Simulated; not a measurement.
# Co2Ge: substituted relatives

Aim: put other elements on the sites of Co2Ge (Co → Ir, Ge → Sn), relax each crystal within the symmetry of the start, and see how size, gap and stability follow.

Program: an electronic-structure code. Level of theory: DFT PBEsol, scalar-relativistic, plane waves, PAW. These are calculated values, not measurements.

2 further runs of the same task are left out: 2 set aside as unsound or not needed.

## Step 1: The system as given

The structure is hexagonal, space group P6_3/mmc (No. 194). Conventional cell: a = 3.947 Å, b = 3.947 Å, c = 4.932 Å, α = 90.00°, β = 90.00°, γ = 120.00°. Co (site symmetry -6m2) has 5 Ge at 2.28 to 2.47 Å and 6 Co at 2.59 Å as nearest neighbours. Co (site symmetry -3m) has 8 Co at 2.47 to 2.59 Å and 6 Ge at 2.59 Å as nearest neighbours. Ge (site symmetry -6m2) is surrounded by 11 Co at 2.28 to 2.59 Å.

Structure file:

```
CELL_PARAMETERS angstrom
3.94742 0.00000 0.00000
-1.97371 3.41856 0.00000
0.00000 0.00000 4.93151
ATOMIC_POSITIONS crystal
Co 0.66667 0.33333 0.25000
Co 0.00000 0.00000 0.50000
Co 0.00000 0.00000 0.00000
Co 0.33333 0.66667 0.75000
Ge 0.33333 0.66667 0.25000
Ge 0.66667 0.33333 0.75000
```

It goes back to an entry of the Materials Project.

It is the result of an earlier relaxation at this level (volume 11.09 Å³/atom; gap on the mesh: none (metal)).

## Step 2: Co → Ir, Ge → Sn: the starting cell

SnIr2 starts from the relaxed positions of Co2Ge, with all lengths scaled by 1.087, a guess from tabulated radii.

## Step 3: Quick check of gap, pressure and forces (SnIr2)

File input.yaml:

```yaml
crystal:
  lattice:
    - [4.2899523815, 0.0, 0.0]
    - [-2.1449761907, 3.7152077434, 0.0]
    - [0.0, 0.0, 5.3594388195]
  atoms:
    - { symbol: Ir, position: [0.6666666667, 0.3333333333, 0.25] }
    - { symbol: Ir, position: [0.0, 0.0, 0.5] }
    - { symbol: Ir, position: [0.0, 0.0, 0.0] }
    - { symbol: Ir, position: [0.3333333333, 0.6666666667, 0.75] }
    - { symbol: Sn, position: [0.3333333333, 0.6666666667, 0.25] }
    - { symbol: Sn, position: [0.6666666667, 0.3333333333, 0.75] }
basis:
  ecutwfc: 420
kpoints:
  mp_grid: { grid: [6, 6, 4] }
hamiltonian:
  xc: pbesol
scf:
  occupations: { method: gaussian, width: 0.1 }
output:
  forces: true
  stress: true
  eigenvalues: true
```

Launch:

```console
$ dft run input.yaml --threads 1 --pin off --max-ram 2560MiB --backend cpu --events-out ev --progress --plain --runs-dir out
```

The program printed, cut to the lines that bear on the results:

```text
[...]
SCF converged after 6 iterations
Free energy (F): -59093.822699 eV
[...]
E sigma→0 (E₀):  -59093.811775 eV
Entropy (-TS):   -0.021847 eV (-3.641 meV/atom)
Fermi energy:    24.388246 eV
[...]
--- Forces (eV/Å), atoms counted from 1 ---
  atom   1  Ir     0.00000000     0.00000000    -0.00000000
  atom   2  Ir    -0.00000000     0.00000000    -0.00000000
  atom   3  Ir     0.00000000    -0.00000000    -0.00000000
  atom   4  Ir    -0.00000000    -0.00000000     0.00000000
  atom   5  Sn     0.00000000     0.00000000    -0.00000000
  atom   6  Sn     0.00000000    -0.00000000     0.00000000
[...]
--- Stress (GPa, compression-positive) ---
       40.859309       0.000000       0.000000
       -0.000000      40.859309       0.000000
        0.000000       0.000000      36.790897
  P = ⅓ Tr σ = 39.5032 GPa (395.032 kbar)
--- Band table (eV; the first three rows and the last of 21) ---
[...]
```

Wall time 5.8 s (1 thread of Arm Neoverse V2, shared host); peak memory 0.38 GiB.

From the probe: pressure 39.5 GPa, largest force 0.00 eV/Å, gap on this mesh none (metal). With stress or forces this large, a rough relaxation on a coarse mesh goes ahead of the careful one.

[end of part 1 of 3]
